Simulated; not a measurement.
# BN: single points about a listed cell, part 2 of 2

How do energy, forces, pressure and gap of BN change under random distortions, further strains and shifts, distortions that keep the symmetry, other functionals? Each case is one self-consistent run.

DFT PBE, scalar-relativistic, plane waves, PAW. Earlier steps stand in the parts before.

### 6 A distortion of lower symmetry

Against the listed cell: strain xx, yy, zz, yz, xz, xy = +1.4, -2.4, +5.5, +0.0, +0.0, +2.5 %; atoms moved by 0.25 Å root mean square, at most 0.25 Å.

input.yaml reads:

```yaml
crystal:
  lattice:
    - [0.0864741136, 3.4128962827, 2.2859194074]
    - [1.2694303085, 0.0309653782, 2.2859194074]
    - [1.3559044221, 3.4438616609, 0.0]
  atoms:
    - { symbol: B, position: [0.0577562838, 0.0577562838, 0.9422437162] }
    - { symbol: "N", position: [0.6089437062, 0.6089437062, 0.3910562938] }
basis:
  ecutwfc: 420
kpoints:
  mp_grid: { grid: [12, 12, 12] }
hamiltonian:
  xc: pbe
scf:
  occupations: { method: gaussian, width: 0.02 }
output:
  forces: true
  stress: true
  eigenvalues: true
```

Command:

```sh
$ dft run input.yaml --threads 1 --pin off --max-ram 1331MiB --backend cpu --events-out ev --progress --plain --runs-dir out
```

The log of the run (excerpt; [...] marks lines left out):

```text
Warning: RAYON_NUM_THREADS=1 ignored (pool sized by the plan → 1); use --threads N
[...]
Pseudopotentials: kind: paw
Pseudopotential: B, paw, valence charge 3, recommended cutoff 420 eV (normal), B.paw
Pseudopotential: N, paw, valence charge 5, recommended cutoff 420 eV (normal), N.paw
Functional definition: PBE
[...]
Crystal: 2 atoms, lattice volume = 19.795 Å³
Basis set: ecut = 420 eV, 393 PW (Γ), exchange–correlation on 60×36×50 points (8 copies of the dense FFT grid, shifted against one another)
Bands: 8, of which v1, the nominal top of the filled ones, is band 4 counted from 1 (3 counted from 0)
Symmetry: 2 space group operations
Space group: C2 (ITA 5), of the structure as read, at distance tolerance 2.7e-5 Å
k-points: 476 of 1728 (time reversal used)
[...]
SCF iter   1: F=—  HF=-540.329435 eV  |F-HF|=—  |Δ(HF+E_count)|=         —  Δρ=7.15e-3  dr2=3.47e-3  ethr=1.77e-3  ⟨swp⟩=5.6  Hψ=27030  notcnv=0
[...]
SCF iter   6: F=-540.331418 eV  HF=-540.331418 eV  |F-HF|=3.02e-9  |Δ(HF+E_count)|=   7.16e-8  Δρ=4.97e-6  dr2=1.83e-9  ethr=5.95e-10  ⟨swp⟩=2.5  Hψ=14273  notcnv=0
[...]
SCF converged after 6 iterations
Free energy (F): -540.331418 eV
[...]
E sigma→0 (E₀):  -540.331418 eV
Fermi energy:    6.034005 eV
[...]
--- Forces (eV/Å), atoms counted from 1 ---
  atom   1  B     -0.00000000     0.00000000    -3.15764528
  atom   2  N      0.00000000    -0.00000000     3.15766737
[...]
--- Stress (GPa, compression-positive) ---
       60.574586       1.045710       0.000000
        1.045700       1.847946      -0.000000
        0.000000      -0.000000      25.599793
  P = ⅓ Tr σ = 29.3408 GPa (293.408 kbar)
--- Band table (eV; the first three rows and the last of 476) ---
  k-point 0: bands = ["-13.4665", "-2.4343", "-0.3528", "4.8276", "8.6785", "13.3308", "16.9253", "17.4840"]
[...]
```

It took 6.8 s on 1 thread of an x86-64 CPU, shared host; peak memory 0.52 GiB.

### 7 A change within a subgroup

Against the listed cell: strain xx, yy, zz, yz, xz, xy = -5.1, -2.0, -4.8, +0.0, +0.0, +1.2 %; atoms moved by 0.03 Å root mean square, at most 0.03 Å.

input.yaml reads:

```yaml
crystal:
  lattice:
    - [0.0426428531, 3.4268076397, 2.0625737396]
    - [1.1872856937, 0.0152699116, 2.0625737396]
    - [1.2299285469, 3.4420775514, 0.0]
  atoms:
    - { symbol: B, position: [-0.0068762661, -0.0068762661, 1.0068762661] }
    - { symbol: "N", position: [0.6735762561, 0.6735762561, 0.3264237439] }
basis:
  ecutwfc: 420
kpoints:
  mp_grid: { grid: [12, 12, 12] }
hamiltonian:
  xc: pbe
scf:
  occupations: { method: gaussian, width: 0.02 }
output:
  forces: true
  stress: true
  eigenvalues: true
```

Command:

```sh
$ dft run input.yaml --threads 1 --pin off --max-ram 1331MiB --backend cpu --events-out ev --progress --plain --runs-dir out
```

The log of the run (excerpt; [...] marks lines left out):

```text
Warning: RAYON_NUM_THREADS=1 ignored (pool sized by the plan → 1); use --threads N
[...]
[... 4 set-up lines as earlier in the session ...]
[...]
Crystal: 2 atoms, lattice volume = 16.781 Å³
Basis set: ecut = 420 eV, 317 PW (Γ), exchange–correlation on 54×32×50 points (8 copies of the dense FFT grid, shifted against one another)
Bands: 8, of which v1, the nominal top of the filled ones, is band 4 counted from 1 (3 counted from 0)
[... 1 set-up line as earlier in the session ...]
Space group: C2 (ITA 5), of the structure as read, at distance tolerance 2.6e-5 Å
k-points: 476 of 1728 (time reversal used)
[...]
SCF iter   1: F=—  HF=-541.914511 eV  |F-HF|=—  |Δ(HF+E_count)|=         —  Δρ=4.59e-3  dr2=1.92e-3  ethr=1.77e-3  ⟨swp⟩=5.0  Hψ=26168  notcnv=0
[...]
SCF iter   6: F=-541.915469 eV  HF=-541.915469 eV  |F-HF|=1.08e-9  |Δ(HF+E_count)|=   7.48e-8  Δρ=2.50e-6  dr2=3.85e-10  ethr=4.92e-10  ⟨swp⟩=2.2  Hψ=13344  notcnv=0
[...]
SCF converged after 6 iterations
Free energy (F): -541.915469 eV
[...]
E sigma→0 (E₀):  -541.915469 eV
Fermi energy:    7.250676 eV
[...]
--- Forces (eV/Å), atoms counted from 1 ---
  atom   1  B     -0.00000000    -0.00000000     3.78210093
  atom   2  N      0.00000000     0.00000000    -3.78210240
[...]
--- Stress (GPa, compression-positive) ---
       60.527015       0.594552      -0.000000
        0.594537       2.385898      -0.000000
       -0.000000      -0.000000      87.393098
  P = ⅓ Tr σ = 50.1020 GPa (501.020 kbar)
--- Band table (eV; the first three rows and the last of 476) ---
  k-point 0: bands = ["-13.3502", "0.1625", "3.4944", "5.0106", "10.3111", "17.4512", "19.2942", "20.3303"]
[...]
```

Wall time 4.4 s (1 thread of an x86-64 CPU, shared host); peak memory 0.5 GiB.

Sizes of the forces (eV/Å): B1 3.78, N2 3.78.

### 8 Another functional, on a distorted cell: r2SCAN

The change: strain xx, yy, zz, yz, xz, xy = +3.7, +3.7, +3.7, +0.0, +0.0, +0.0 %.

input.yaml reads:

```yaml
crystal:
  lattice:
    - [0.0, 3.6244327968, 2.2461066504]
    - [1.2978673898, 0.0, 2.2461066504]
    - [1.2978673898, 3.6244327968, 0.0]
  atoms:
    - { symbol: B, position: [4.865e-05, 4.865e-05, 0.99995135] }
    - { symbol: "N", position: [0.66665134, 0.66665134, 0.33334866] }
basis:
  ecutwfc: 500
kpoints:
  mp_grid: { grid: [12, 12, 12] }
hamiltonian:
  xc: r2scan
scf:
  occupations: { method: gaussian, width: 0.02 }
output:
  forces: true
  stress: true
  eigenvalues: true
```

Command:

```sh
$ dft run input.yaml --threads 1 --pin off --max-ram 1331MiB --backend cpu --events-out ev --progress --plain --runs-dir out
```

The log of the run (excerpt; [...] marks lines left out):

```text
Warning: RAYON_NUM_THREADS=1 ignored (pool sized by the plan → 1); use --threads N
[...]
[... 1 set-up line as earlier in the session ...]
Pseudopotential: B, paw, valence charge 3, recommended cutoff 500 eV (meta_gga), B.paw
Pseudopotential: N, paw, valence charge 5, recommended cutoff 500 eV (meta_gga), N.paw
Functional definition: r2SCAN
[...]
Crystal: 2 atoms, lattice volume = 21.132 Å³
Basis set: ecut = 500 eV, 541 PW (Γ), exchange–correlation on 128×80×120 points (64 copies of the dense FFT grid, shifted against one another)
Bands: 8, of which v1, the nominal top of the filled ones, is band 4 counted from 1 (3 counted from 0)
[... 2 set-up lines as earlier in the session ...]
k-points: 280 of 1728 (time reversal used)
[...]
SCF iter   1: F=—  HF=-543.901094 eV  |F-HF|=—  |Δ(HF+E_count)|=         —  Δρ=7.82e-3  dr2=8.82e-3  dr2_τ=2.60e-1  ethr=1.77e-3  ⟨swp⟩=5.2  Hψ=15800  notcnv=0
[...]
SCF iter   7: F=-543.959565 eV  HF=-543.959565 eV  |F-HF|=3.29e-10  |Δ(HF+E_count)|=   2.62e-8  Δρ=4.70e-6  dr2=2.15e-9  dr2_τ=1.08e-10  ethr=1.25e-9  ⟨swp⟩=5.1  Hψ=9829  notcnv=0
[...]
SCF converged after 7 iterations
Free energy (F): -543.959565 eV
[...]
E sigma→0 (E₀):  -543.959565 eV
Fermi energy:    5.238247 eV
[...]
--- Forces (eV/Å), atoms counted from 1 ---
  atom   1  B      0.00000000     0.00000000     0.00370398
  atom   2  N      0.00000000    -0.00000000    -0.00370823
[...]
--- Stress (GPa, compression-positive) ---
      -32.094324      -0.000000      -0.000000
       -0.000000      -0.539410      -0.000000
       -0.000000      -0.000000     -32.066550
  P = ⅓ Tr σ = -21.5668 GPa (-215.668 kbar)
--- Band table (eV; the first three rows and the last of 280) ---
  k-point 0: bands = ["-15.0672", "-1.0568", "1.5791", "1.5847", "8.1119", "14.5562", "14.6108", "15.9487"]
[...]
```

Wall time 7.8 s (1 thread of an x86-64 CPU, shared host); peak memory 0.56 GiB.

### 9 A change within a subgroup

The change: strain xx, yy, zz, yz, xz, xy = -2.1, -4.9, +5.5, +0.0, -3.2, +0.0 %; atoms moved by 0.06 Å root mean square, at most 0.06 Å.

input.yaml reads:

```yaml
crystal:
  lattice:
    - [-0.0702030171, 3.3242201201, 2.2851179536]
    - [1.1549695803, 0.0, 2.2445525573]
    - [1.2251725974, 3.3242201201, -0.0405653964]
  atoms:
    - { symbol: B, position: [-0.0258500129, 0.0214518793, 1.0258500129] }
    - { symbol: "N", position: [0.6925500029, 0.6452481107, 0.3074499971] }
basis:
  ecutwfc: 420
kpoints:
  mp_grid: { grid: [12, 12, 12] }
hamiltonian:
  xc: pbe
scf:
  occupations: { method: gaussian, width: 0.02 }
output:
  forces: true
  stress: true
  eigenvalues: true
  populations: true
```

Command:

```sh
$ dft run input.yaml --threads 1 --pin off --max-ram 1331MiB --backend cpu --events-out ev --progress --plain --runs-dir out
```

The log of the run (excerpt; [...] marks lines left out):

```text
Warning: RAYON_NUM_THREADS=1 ignored (pool sized by the plan → 1); use --threads N
[...]
[... 4 set-up lines as earlier in the session ...]
[...]
Crystal: 2 atoms, lattice volume = 18.594 Å³
Basis set: ecut = 420 eV, 359 PW (Γ), exchange–correlation on 54×36×48 points (8 copies of the dense FFT grid, shifted against one another)
Bands: 8, of which v1, the nominal top of the filled ones, is band 4 counted from 1 (3 counted from 0)
[... 1 set-up line as earlier in the session ...]
Space group: Cm (ITA 8), of the structure as read, at distance tolerance 2.6e-5 Å
k-points: 476 of 1728 (time reversal used)
[...]
SCF iter   1: F=—  HF=-541.834218 eV  |F-HF|=—  |Δ(HF+E_count)|=         —  Δρ=2.31e-3  dr2=3.25e-4  ethr=1.77e-3  ⟨swp⟩=4.9  Hψ=25839  notcnv=0
[...]
the search or the solves at the SCF's close seem to have found levels that the self-consistency loop had missed (the run counts 1). By its estimate they hold under 1e-12 electrons; where the run keeps them, the occupations were computed again with them
[...]
SCF converged after 6 iterations
Free energy (F): -541.835749 eV
[...]
E sigma→0 (E₀):  -541.835749 eV
Fermi energy:    6.221835 eV
[...]
--- Forces (eV/Å), atoms counted from 1 ---
  atom   1  B     -5.55410867    -0.00000000    -1.39207410
  atom   2  N      5.55412195     0.00000000     1.39208497
[...]
--- Stress (GPa, compression-positive) ---
       32.030125       0.000000      35.613476
        0.000000       3.415708      -0.000000
       35.613638      -0.000000     -24.157021
  P = ⅓ Tr σ = 3.7629 GPa (37.629 kbar)
--- Band table (eV; the first three rows and the last of 476) ---
  k-point 0: bands = ["-13.1239", "0.5084", "1.7681", "4.4290", "9.5898", "13.5696", "16.0306", "17.3028"]
[...]
--- Löwdin populations: 2 sites ---
  site symbol       q [e]
     0      B      2.6030
     1      N      5.3380
  spilling = 0.007383 (of n_electrons = 8.000000)
```

Wall time 8 s (1 thread of an x86-64 CPU, shared host); peak memory 0.51 GiB.

Per atom:

```csv
atom,Löwdin electrons
B1,2.60
N2,5.34
```

### 10 All points side by side

What follows sums up all 2 parts.

```
step                                             case  energy (meV/atom)  pressure (GPa)  largest force (eV/Å)  gap on the mesh (eV)
   2           random moves and strain, cell strained               +0.0            14.3                  8.75                  0.72
   3                  a change within the space group             -938.6            21.9                  4.76                  4.28
   4                  a change within the space group             -341.7            82.9                 12.46                  3.64
   5              functional and cell changed: PBEsol                n/a           -16.0                  2.33                  3.41
   6                   a distortion of lower symmetry              -82.9            29.3                  3.16                  2.10
   7                       a change within a subgroup             -874.9            50.1                  3.78                  3.65
   8  another functional, on a distorted cell: r2SCAN                n/a           -21.6                  0.00                  4.24
   9                       a change within a subgroup             -835.1             3.8                  5.73                  3.17
```

Energies are counted from step 2, with the smearing taken to zero. Other atoms or functionals have another zero of energy (n/a). 

**Reading.** Among the distorted cells of the listed formula and level the largest force, 12.46 eV/Å, comes in step 4, shared by 2 atoms. Among the distorted cells of the listed formula and level the gap runs from 0.72 eV to 4.28 eV.

These are semilocal Kohn-Sham gaps, which aren't the measured quantity. Such gaps usually fall short of the measured ones.
